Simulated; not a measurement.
**The series with 14 electrons, Cs⁴¹⁺ to Mt⁹⁵⁺**

The task here is to estimate one member of a computed series from the others.

The numbers are computed with a radial shooting solver on a logarithmic mesh, Libxc functionals (scalar-relativistic Kohn-Sham, PBE, spin-unpolarised, spherical densities, finite nucleus), except any that are marked as measured or tabulated.

**The atom as given**

| Quantity | Value |
| --- | --- |
| electrons | 14 |
| ions | Cs⁴¹⁺, Ce⁴⁴⁺, Pm⁴⁷⁺, Gd⁵⁰⁺, Ho⁵³⁺, Yb⁵⁶⁺, Ta⁵⁹⁺, Os⁶²⁺, Au⁶⁵⁺, Pb⁶⁸⁺, At⁷¹⁺, Ra⁷⁴⁺, Pa⁷⁷⁺, Pu⁸⁰⁺, Bk⁸³⁺, Fm⁸⁶⁺, Lr⁸⁹⁺, Sg⁹²⁺, Mt⁹⁵⁺ |
| configuration | NIST ground configuration of each |

The first run:

Input:

```text
Z 55
configuration [Ne] 3s2 3p2 4s0 3d0 4p0
relativity scalar-relativistic
functional pbe,pbe
spin unpolarised
nucleus finite rms 4.8041 fm
c 137.035999084
```

Among the steps run: Cs⁴¹⁺, [Ne] 3s2 3p2.

One of the session's tables, all rows but one given; the rest of the session is left out.

It belongs to the step «Cs⁴¹⁺, [Ne] 3s2 3p2». Radial moments (bohr):

| level | <r> | outermost maximum (interpolated) | 90 % within | nodes |
| --- | --- | --- | --- | --- |
| 1s | 0.02610 | 0.0168 | 0.0470 | 0 |
| 2s | ? | ? | ? | ? |
| 2p | 0.09656 | 0.0756 | 0.157 | 0 |
| 3s | 0.2680 | 0.254 | 0.389 | 2 |
| 3p | 0.2599 | 0.245 | 0.384 | 1 |
| 3d | 0.2289 | 0.194 | 0.348 | 0 |
| 4s | 0.4996 | 0.505 | 0.702 | 3 |
| 4p | 0.4975 | 0.503 | 0.707 | 2 |

Estimate the missing values for 2s.

**Answer.** <r>: 0.1105; outermost maximum (interpolated): 0.0942; 90 % within: 0.170; nodes: 1. In the column «<r>» it lies between 2p (0.09656) and 3d (0.2289).

Run times: 19 timed runs behind this needed 0.06 to 0.07 s of wall time each (median 0.06 s), on one thread (processor not recorded).
